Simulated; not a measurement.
# Si: a line through an energy map

One line of a two-coordinate grid on Si (I4/mmm, No. 139; 12 atoms in the cell): opening across the cut is varied, at slide along 0 a1 + a2 (5.043 Å) = 0.167.

Program: an electronic-structure code. Level of theory: DFT LDA, scalar-relativistic, plane waves, PAW. These are calculated values, not measurements.

2 further runs of the same task are left out: 2 set aside as unsound or not needed. Runs told in other sessions of the task aren't counted.

**1. The starting structure**

Symmetry: I4/mmm, No. 139, tetragonal system. The conventional cell has a = 6.602 Å, b = 6.602 Å, c = 3.817 Å, α = 90.00°, β = 90.00°, γ = 90.00°. Around Si (site symmetry m2m) lie 4 Si at 2.33 to 2.36 Å.

Coordinates:

```
Si
1.0
    -3.30102    3.30102    1.90825
     3.30102   -3.30102    1.90825
     3.30102    3.30102   -1.90825
Si
4
Direct
  0.17885 0.17885 0.35769
  0.82115 0.82115 0.64231
  0.17885 0.82115 0.00000
  0.82115 0.17885 0.00000
```

It goes back to an entry of the Materials Project, which need not be the stable form.

This cell was relaxed beforehand with the same method: volume 20.79 Å³/atom, gap on the mesh 0.20 eV.

**2. The scan**

Rigid slide and opening across a plane, one cut a cell; the plane is (−1 1 0) of the conventional cell.

First coordinate, slide along 0 a1 + a2 (5.043 Å): 6 values from 0.000 to 0.833, periodic. Second coordinate, opening across the cut: 5 values from −0.25 to 2.20 Å.

Nothing else is relaxed (rigid halves). Energies count from the perfect crystal. Points are written as (first, second).

**3. The run at (0.167, −0.25 Å)**

File input.yaml:

```yaml
crystal:
  lattice:
    - [0.0, 0.0, -3.8165079742]
    - [-3.3010168595, -3.3010168595, -1.9082539871]
    - [-10.2764433597, 9.1761044065, 1.5902116559]
  atoms:
    - { symbol: Si, position: [0.8479996791, 0.5958577115, 0.2787084836] }
    - { symbol: Si, position: [0.1873914029, 0.4827271369, 0.9574919312] }
    - { symbol: Si, position: [0.517695541, 0.5392924242, 0.6181002074] }
    - { symbol: Si, position: [0.4903088045, 0.3112394607, 0.2787084836] }
    - { symbol: Si, position: [0.8297005283, 0.1981088861, 0.9574919312] }
    - { symbol: Si, position: [0.1600046664, 0.2546741734, 0.6181002074] }
    - { symbol: Si, position: [0.0601570412, -0.0101190137, 0.0607140823] }
    - { symbol: Si, position: [0.399548765, -0.1232495883, 0.7394975299] }
    - { symbol: Si, position: [0.7298529031, -0.066684301, 0.4001058061] }
    - { symbol: Si, position: [0.2781514424, -0.0827838141, 0.4967028849] }
    - { symbol: Si, position: [0.6084555805, -0.0262185268, 0.1573111611] }
    - { symbol: Si, position: [0.9478473043, -0.1393491014, 0.8360946087] }
basis:
  ecutwfc: 420
kpoints:
  mp_grid: { grid: [9, 7, 3] }
hamiltonian:
  xc: lda
  pseudopotentials: { kind: paw, paw: { folder: soft_1 } }
scf:
  occupations: { method: gaussian, width: 0.03 }
output:
  forces: true
  stress: true
  eigenvalues: true
```

Command:

```
$ dft run input.yaml --threads 2 --pin off --max-ram 4096MiB --backend cpu --events-out ev --progress --plain --runs-dir out
```

The program printed, shortened:

```text
Warning: <dir> the record states the generating functional pbe (its physics header spells it `PBE`), which answers neither for hamiltonian.xc's functional nor for the lda family's — results may be inconsistent (PPs are generated against a specific XC)
Warning: RAYON_NUM_THREADS=2 ignored (pool sized by the plan → 2); use --threads N
[...]
Pseudopotentials: kind: paw
Pseudopotential: Si, paw, valence charge 4, recommended cutoff 420 eV (normal), <dir>
Functional definition: SPW92
[...]
Crystal: 12 atoms, lattice volume = 245.070 Å³
Basis set: ecut = 420 eV, 4827 PW (Γ)
Bands: 36, of which v1, the nominal top of the filled ones, is band 24 counted from 1 (23 counted from 0)
Symmetry: 1 space group operations
Space group: P1 (ITA 1), of the structure as read, at distance tolerance 6.3e-5 Å
k-points: 95 of 189 (time reversal used)
[...]
SCF iter   1: F=—  HF=-7299.800926 eV  |F-HF|=—  |Δ(HF+E_count)|=         —  Δρ=5.18e-2  dr2=7.87e0  ethr=3.10e-3  ⟨swp⟩=10.2  Hψ=23986  notcnv=0  defer=37
[...]
SCF iter  10: F=-7297.173794 eV  HF=-7297.173794 eV  |F-HF|=8.56e-9  |Δ(HF+E_count)|=   4.10e-9  Δρ=1.68e-6  dr2=1.78e-8  ethr=2.08e-10  ⟨swp⟩=15.2  Hψ=25170  notcnv=0
[...]
SCF converged after 10 iterations
Free energy (F): -7297.173794 eV
[...]
E sigma→0 (E₀):  -7297.173463 eV
Entropy (-TS):   -0.000662 eV (-0.055 meV/atom)
Fermi energy:    6.024533 eV
[...]
--- Forces (eV/Å), atoms counted from 1 ---
  atom   1  Si    -0.01305891    -0.01623080     0.09420011
  atom   2  Si    -1.18168705    -0.80631579    -0.12810593
  atom   3  Si     0.02966754    -0.00267979    -0.00022939
  atom   4  Si    -0.05093672     0.00105785     0.03868428
  atom   5  Si     4.64248698   -20.27665311     3.60892331
  atom   6  Si     0.00000148     0.01267890     0.00139725
  atom   7  Si    -3.46224779    20.90838205    -3.40543013
  atom   8  Si    -0.04080267    -0.10886404     0.00109467
[...]
--- Stress (GPa, compression-positive) ---
       -0.704172      -5.721143       0.334407
       -5.721143      23.117959      -3.756673
        0.334407      -3.756673       0.600103
  P = ⅓ Tr σ = 7.6713 GPa (76.713 kbar)
--- Band table (eV; the first three rows and the last of 95) ---
[...]
```

It took 84 s on 2 threads of Arm Neoverse N1, shared host; peak memory 0.82 GiB.

That is 4731 mJ/m² from the zero.

**4. Point (0.167, 0.00 Å)**

File input.yaml:

```yaml
crystal:
  lattice:
    - [0.0, 0.0, -3.8165079742]
    - [-3.3010168595, -3.3010168595, -1.9082539871]
    - [-10.453220055, 9.3528811018, 1.5902116559]
  atoms:
    - { symbol: Si, position: [0.845512104, 0.5966869032, 0.2737333333] }
    - { symbol: Si, position: [0.1788454373, 0.4855757921, 0.9404] }
    - { symbol: Si, position: [0.5121787706, 0.5411313476, 0.6070666667] }
    - { symbol: Si, position: [0.4878212294, 0.3120686524, 0.2737333333] }
    - { symbol: Si, position: [0.8211545627, 0.2009575413, 0.9404] }
    - { symbol: Si, position: [0.154487896, 0.2565130968, 0.6070666667] }
    - { symbol: Si, position: [0.0596151458, -0.0099383819, 0.0596302915] }
    - { symbol: Si, position: [0.3929484791, -0.121049493, 0.7262969582] }
    - { symbol: Si, position: [0.7262818124, -0.0654939375, 0.3929636249] }
    - { symbol: Si, position: [0.2737181876, -0.0813060625, 0.4878363751] }
    - { symbol: Si, position: [0.6070515209, -0.025750507, 0.1545030418] }
    - { symbol: Si, position: [0.9403848542, -0.1368616181, 0.8211697085] }
basis:
  ecutwfc: 420
kpoints:
  mp_grid: { grid: [9, 7, 3] }
hamiltonian:
  xc: lda
  pseudopotentials: { kind: paw, paw: { folder: soft_1 } }
scf:
  occupations: { method: gaussian, width: 0.03 }
output:
  forces: true
  stress: true
  eigenvalues: true
  write_density: true
  write_potential: true
  elf: true
  volumetric_format: npy
```

Command:

```
$ dft run input.yaml --threads 2 --pin off --max-ram 4096MiB --backend cpu --events-out ev --progress --plain --runs-dir out
```

The program printed, shortened:

```text
Warning: <dir> the record states the generating functional pbe (its physics header spells it `PBE`), which answers neither for hamiltonian.xc's functional nor for the lda family's — results may be inconsistent (PPs are generated against a specific XC)
Warning: RAYON_NUM_THREADS=2 ignored (pool sized by the plan → 2); use --threads N
[...]
[... 3 set-up lines as earlier in the session ...]
[...]
Crystal: 12 atoms, lattice volume = 249.524 Å³
Basis set: ecut = 420 eV, 4919 PW (Γ)
Bands: 36, of which v1, the nominal top of the filled ones, is band 24 counted from 1 (23 counted from 0)
[... 2 set-up lines as earlier in the session ...]
k-points: 95 of 189 (time reversal used)
[...]
SCF iter   1: F=—  HF=-7302.242273 eV  |F-HF|=—  |Δ(HF+E_count)|=         —  Δρ=4.80e-2  dr2=6.27e0  ethr=3.10e-3  ⟨swp⟩=9.6  Hψ=22390  notcnv=0  defer=24
[...]
SCF iter   9: F=-7300.115129 eV  HF=-7300.115129 eV  |F-HF|=2.36e-8  |Δ(HF+E_count)|=   1.47e-7  Δρ=4.30e-6  dr2=9.60e-8  ethr=2.08e-10  ⟨swp⟩=19.9  Hψ=35043  notcnv=0
[...]
SCF converged after 9 iterations
Free energy (F): -7300.115129 eV
[...]
E sigma→0 (E₀):  -7300.114758 eV
Entropy (-TS):   -0.000744 eV (-0.062 meV/atom)
Fermi energy:    5.904481 eV
[...]
--- Forces (eV/Å), atoms counted from 1 ---
  atom   1  Si    -0.02571565    -0.00167954     0.08177485
  atom   2  Si    -1.18231940    -0.55353551    -0.16355496
  atom   3  Si     0.01141391    -0.00143079    -0.00390420
  atom   4  Si    -0.03167964    -0.00257660     0.04138904
  atom   5  Si     2.33914778    -8.16681817     1.11606291
  atom   6  Si     0.01064108     0.00374870    -0.00386833
  atom   7  Si    -1.11971532     8.68987916    -0.83870020
  atom   8  Si    -0.05119338    -0.04908259     0.00713399
[...]
--- Stress (GPa, compression-positive) ---
       -1.642862      -3.238874      -0.210702
       -3.238874      10.341460      -1.088892
       -0.210702      -1.088892       0.042691
  P = ⅓ Tr σ = 2.9138 GPa (29.138 kbar)
--- Band table (eV; the first three rows and the last of 95) ---
[...]
```

It took 93 s on 2 threads of Arm Neoverse N1, shared host; peak memory 0.82 GiB.

Density in a lattice plane of the grid's cell (edges 3.82 and 14.12 Å, at 0.863 of the third edge), which holds Si.

Ten even steps from '0' (0.02 e/Å³) to '9' (0.52 e/Å³):
```
320001
520014
451135
596696
695696
154541
026410
023200
148410
464632
986976
743654
300388
100254
100254
101596
323657
757656
655213
551002
```
Columns run along the first of these edges and rows up along the second, over one cell in 6 and 20 even steps from the bottom left corner. Atoms in the plane (fractional): Si at (0.39, 0.73), Si at (0.94, 0.82).

ELF in the same plane.

Values, 12 rows by 6 columns:
```
0.41 0.23 0.06 0.02 0.09 0.31
0.36 0.63 0.51 0.39 0.69 0.35
0.77 0.92 0.51 0.54 0.92 0.74
0.13 0.46 0.64 0.58 0.29 0.06
0.07 0.28 0.44 0.31 0.09 0.02
0.64 0.46 0.39 0.60 0.55 0.34
0.89 0.77 0.68 0.89 0.60 0.44
0.40 0.07 0.09 0.46 0.78 0.76
0.16 0.02 0.07 0.37 0.61 0.49
0.51 0.23 0.45 0.61 0.57 0.63
0.71 0.48 0.84 0.75 0.55 0.79
0.62 0.65 0.39 0.08 0.06 0.29
```
Columns run along the first of these edges and rows up along the second, over one cell in 6 and 12 even steps from the bottom left corner. Atoms in the plane (fractional): Si at (0.39, 0.73), Si at (0.94, 0.82).

Both are smooth fields of the valence electrons: close to the nuclei they are not physical.

Maxima of ELF outside the ion cores: 0.95 on the Si–Si line, 0.9 Å from Si.

That is 2086 mJ/m² from the zero.

**5. Grid point (0.167, 0.40 Å)**

File input.yaml:

```yaml
crystal:
  lattice:
    - [0.0, 0.0, -3.8165079742]
    - [-3.3010168595, -3.3010168595, -1.9082539871]
    - [-10.7360627675, 9.6357238143, 1.5902116559]
  atoms:
    - { symbol: Si, position: [0.8417115792, 0.5979537448, 0.2661322839] }
    - { symbol: Si, position: [0.1657888855, 0.489927976, 0.9142868964] }
    - { symbol: Si, position: [0.5037502324, 0.5439408604, 0.5902095901] }
    - { symbol: Si, position: [0.4840207046, 0.313335494, 0.2661322839] }
    - { symbol: Si, position: [0.8080980109, 0.2053097252, 0.9142868964] }
    - { symbol: Si, position: [0.1460593578, 0.2593226096, 0.5902095901] }
    - { symbol: Si, position: [0.0587872364, -0.0096624121, 0.0579744728] }
    - { symbol: Si, position: [0.3828645426, -0.1176881809, 0.7061290853] }
    - { symbol: Si, position: [0.7208258895, -0.0636752965, 0.382051779] }
    - { symbol: Si, position: [0.2669450475, -0.0790483492, 0.474290095] }
    - { symbol: Si, position: [0.6049063944, -0.0250354648, 0.1502127888] }
    - { symbol: Si, position: [0.9289837006, -0.1330612335, 0.7983674013] }
basis:
  ecutwfc: 420
kpoints:
  mp_grid: { grid: [9, 7, 3] }
hamiltonian:
  xc: lda
  pseudopotentials: { kind: paw, paw: { folder: soft_1 } }
scf:
  occupations: { method: gaussian, width: 0.03 }
output:
  forces: true
  stress: true
  eigenvalues: true
  write_density: true
  write_potential: true
  elf: true
  volumetric_format: npy
```

Command:

```
$ dft run input.yaml --threads 2 --pin off --max-ram 4096MiB --backend cpu --events-out ev --progress --plain --runs-dir out
```

The program printed:

```text
Warning: <dir> the record states the generating functional pbe (its physics header spells it `PBE`), which answers neither for hamiltonian.xc's functional nor for the lda family's — results may be inconsistent (PPs are generated against a specific XC)
Warning: RAYON_NUM_THREADS=2 ignored (pool sized by the plan → 2); use --threads N
Engine: dft, aarch64-unknown-linux-gnu
[... 3 set-up lines as earlier in the session ...]
  exchange = slater_x
  correlation = pw_c
Crystal: 12 atoms, lattice volume = 256.651 Å³
Basis set: ecut = 420 eV, 5067 PW (Γ)
Bands: 36, of which v1, the nominal top of the filled ones, is band 24 counted from 1 (23 counted from 0)
[... 1 set-up line as earlier in the session ...]
Space group: P1 (ITA 1), of the structure as read, at distance tolerance 6.4e-5 Å
k-points: 95 of 189 (time reversal used)
Non-local potential: Si, projectors of the file, l = 0: 2, l = 1: 2, l = 2: 1
PAW form: soft (Blöchl's): semilocal exchange-correlation on the pseudo side does not see the compensation charge
PAW frozen core: Si, regenerated for the run's functional, and the local potential with it (the file was generated under x = pbe(κ = 0.804, μ = 0.2195149727645171), c = pbe(β = 0.06672455060314922))
PAW one-centre angular grid: Si, 110 points (default); XC on 64 Gauss nodes
Initial density: superposition of atomic densities (chi_scale 0.1, normalization cell)
Initial wavefunctions: pseudopotential atomic-orbital guess
Functional: x = slater, c = lda
SCF iter   1: F=—  HF=-7302.953232 eV  |F-HF|=—  |Δ(HF+E_count)|=         —  Δρ=4.50e-2  dr2=5.51e0  ethr=3.10e-3  ⟨swp⟩=8.7  Hψ=20902  notcnv=0  defer=23
preconditioner: auto → Resta (q_TF=auto, 2.063 Å⁻¹)  ε∞=5.2  [insulator: Δε(μ)=0.331 eV  Ē_g=7.815 eV  σ=0.030 eV  W_gap=1.00  n_scr=40 (ndim 8)  ℏωp=16.1 eV  f_vac=0.000  D(μ)=0.00/eV (n_scr^D=0)  ε∞_Penn≈5.2]
SCF iter   2: F=—  HF=-7301.714912 eV  |F-HF|=—  |Δ(HF+E_count)|=    1.24e0  Δρ=2.48e-2  dr2=1.75e0  ethr=3.10e-3  ⟨swp⟩=3.3  Hψ=7053  notcnv=0  defer=573
SCF iter   3: F=—  HF=-7301.142660 eV  |F-HF|=—  |Δ(HF+E_count)|=   5.72e-1  Δρ=2.25e-3  dr2=1.89e-2  ethr=3.10e-3  ⟨swp⟩=3.0  Hψ=5498  notcnv=0  defer=573
SCF iter   4: F=—  HF=-7301.144743 eV  |F-HF|=—  |Δ(HF+E_count)|=   2.08e-3  Δρ=7.83e-4  dr2=3.10e-3  ethr=3.93e-5  ⟨swp⟩=2.6  Hψ=5277  notcnv=0  defer=538
SCF iter   5: F=—  HF=-7301.145284 eV  |F-HF|=—  |Δ(HF+E_count)|=   5.42e-4  Δρ=1.35e-4  dr2=1.34e-4  ethr=6.46e-6  ⟨swp⟩=2.4  Hψ=4251  notcnv=0  defer=538
SCF iter   6: F=—  HF=-7301.145304 eV  |F-HF|=—  |Δ(HF+E_count)|=   1.99e-5  Δρ=3.00e-5  dr2=6.31e-6  ethr=2.79e-7  ⟨swp⟩=2.8  Hψ=4745  notcnv=0  defer=538
SCF iter   7: F=—  HF=-7301.145285 eV  |F-HF|=—  |Δ(HF+E_count)|=   1.92e-5  Δρ=7.70e-6  dr2=4.50e-7  ethr=1.32e-8  ⟨swp⟩=2.4  Hψ=4781  notcnv=0  defer=538
SCF iter   8: F=-7301.145285 eV  HF=-7301.145285 eV  |F-HF|=6.53e-9  |Δ(HF+E_count)|=   4.95e-8  Δρ=1.98e-6  dr2=2.67e-8  ethr=2.08e-10  ⟨swp⟩=20.5  Hψ=32471  notcnv=0
SCF 1 converged in 8 iterations: F = -7301.145285 eV  dr2 = 2.67e-8
SCF converged after 8 iterations
Free energy (F): -7301.145285 eV
Harris-Foulkes:  -7301.145285 eV  (|F-HF|=6.53e-9)
Internal energy: -7301.144892 eV  (E = F + TS)
E sigma→0 (E₀):  -7301.145089 eV
Entropy (-TS):   -0.000393 eV (-0.033 meV/atom)
Fermi energy:    5.684966 eV
--- Per-component energies (eV) ---
  E_band       = 16.040692
  E_kinetic    = 486.712291
  E_local      = -420.004323  (includes V_loc(G=0)·N_el)
  E_nonlocal   = 286.678623
  E_hartree    = 130.618102
  E_xc         = -670.510359
  E_vxc        = -574.458061  (∫ρ·V_xc dr)
  E_paw        = -5819.301150  (= ΣΔE_a)
  E_vpaw       = -24.123587  (= ΣTr[D̂ρ^β])
  E_aug_tail   = 0.000437  (compensation charges beyond the density's cutoff)
  E_ewald      = -1296.350484
  E_core_change = 1.011970  (= ΣΔE_core)
  E_smearing   = -0.000393  (= −TS)
  E_closure    = -0.000000  (closes the sum)
  Σ components = -7301.145285   (vs F -7301.145285, Δ=0.00e0)
--- Forces (eV/Å), atoms counted from 1 ---
  atom   1  Si    -0.02335391     0.01397009     0.06327678
  atom   2  Si    -0.97587847    -0.21351496    -0.12436060
  atom   3  Si     0.00470568    -0.00336339    -0.00472849
  atom   4  Si    -0.04480954     0.00326073     0.03930803
  atom   5  Si    -0.11907253    -0.75019007    -0.15533842
  atom   6  Si     0.00614328    -0.00003892    -0.00880304
  atom   7  Si     1.10772424     0.90555650     0.42068150
  atom   8  Si    -0.08594515    -0.01030705     0.01113915
  atom   9  Si    -0.00560916     0.01404156     0.00633420
  atom  10  Si    -0.02357510    -0.01186256    -0.00190080
  atom  11  Si     0.27333200    -0.20207151    -0.13566798
  atom  12  Si    -0.11366847     0.25452950    -0.10994592
  max |Σ_I F_I| component: 9.92e-6 eV/Å
--- Stress (GPa, compression-positive) ---
       -2.871700       0.083461      -0.633833
        0.083461       0.933129       0.461029
       -0.633833       0.461029      -0.316292
  P = ⅓ Tr σ = -0.7516 GPa (-7.516 kbar)
--- Band table (eV; the first three rows and the last of 95) ---
  k-point 0: bands = ["-6.5640", "-6.0739", "-5.8031", "-4.0986", "-3.9643", "-2.3960", "-0.4241", "0.0271", "0.0706", "0.2524", "0.3826", "1.0454", "2.0054", "2.9948", "3.0755", "3.4108", "3.5489", "3.6460", "3.8155", "3.9248", "3.9295", "4.0053", "4.2909", "5.2579", "5.8174", "6.2866", "6.7875", "7.1227", "7.1507", "7.3266", "7.4700", "7.5366", "7.6612", "7.7126", "7.9578", "8.4467"]
  k-point 1: bands = ["-6.5220", "-6.2431", "-5.5740", "-4.5826", "-3.3458", "-2.6960", "-0.3535", "0.0180", "0.0494", "0.2839", "0.3840", "1.0717", "2.1509", "2.6878", "3.0194", "3.4867", "3.5176", "3.7010", "3.9017", "3.9275", "3.9787", "4.0040", "4.2759", "4.9806", "5.9389", "6.4355", "6.8317", "7.1138", "7.2608", "7.3793", "7.4765", "7.6204", "7.6454", "7.7854", "7.9990", "8.0946"]
  k-point 2: bands = ["-6.4511", "-5.9633", "-5.6977", "-4.1129", "-3.9181", "-2.7825", "-1.2307", "-0.9167", "-0.2357", "0.2456", "1.7277", "1.9019", "2.1903", "2.4664", "2.7936", "3.2331", "3.3510", "3.8095", "3.8790", "4.0486", "4.1117", "4.3233", "4.4685", "4.7627", "5.9280", "6.6337", "6.7146", "6.9645", "7.2807", "7.4376", "7.5407", "7.7033", "7.9073", "8.0744", "8.2250", "8.5419"]
  k-point 94: bands = ["-4.6459", "-4.5160", "-4.1487", "-2.9699", "-2.7667", "-2.6516", "-2.4917", "-2.2115", "-1.8325", "-1.2298", "-0.1958", "0.0609", "0.4301", "0.9415", "1.8475", "2.3033", "2.5079", "2.7176", "2.9158", "2.9404", "3.3320", "3.6746", "3.8713", "4.6222", "5.9174", "6.5615", "7.0345", "7.2498", "7.3844", "7.6519", "8.0139", "8.3624", "8.5409", "8.7895", "8.9669", "9.4874"]
```

Run time: 90 s. Hardware: 2 threads of Arm Neoverse N1, shared host; peak memory 0.84 GiB.

Density in a lattice plane of the grid's cell (edges 3.82 and 14.51 Å, at 0.867 of the third edge), which holds Si.

Ten even steps from '0' (0.02 e/Å³) to '9' (0.57 e/Å³):
```
210001
310002
630025
363364
797797
362452
036510
013200
035300
255521
764855
744754
311366
100254
000243
101485
323646
656556
554213
441001
```
Columns run along the first of these edges and rows up along the second, over one cell in 6 and 20 even steps from the bottom left corner. Atoms in the plane (fractional): Si at (0.38, 0.71), Si at (0.93, 0.80).

ELF in the same plane.

Ten even steps from ' ' (0.01) to '@' (0.95):
```
::::      ..
==::      --
**==..  --**
--##**++%%--
%%@@####@@##
++##----##==
..==**++::  
  ..--::    
..==**==..  
++====++--::
@@**==@@%%##
@@####@@++==
++..::++****
::    --****
..    --++==
::  ::##%%##
**--****==**
%%++@@%%++@@
++++##++--**
####==    --
```
Columns run along the first of these edges and rows up along the second, over one cell in 6 and 20 even steps from the bottom left corner. Atoms in the plane (fractional): Si at (0.38, 0.71), Si at (0.93, 0.80).

Both are smooth fields of the valence electrons: close to the nuclei they are not physical.

The highest ELF values outside the cores: 0.95 on the Si–Si line, 1.2 Å from Si.

Energy on the map's scale: 1159 mJ/m².

(Part 1 of 2 ends here.)
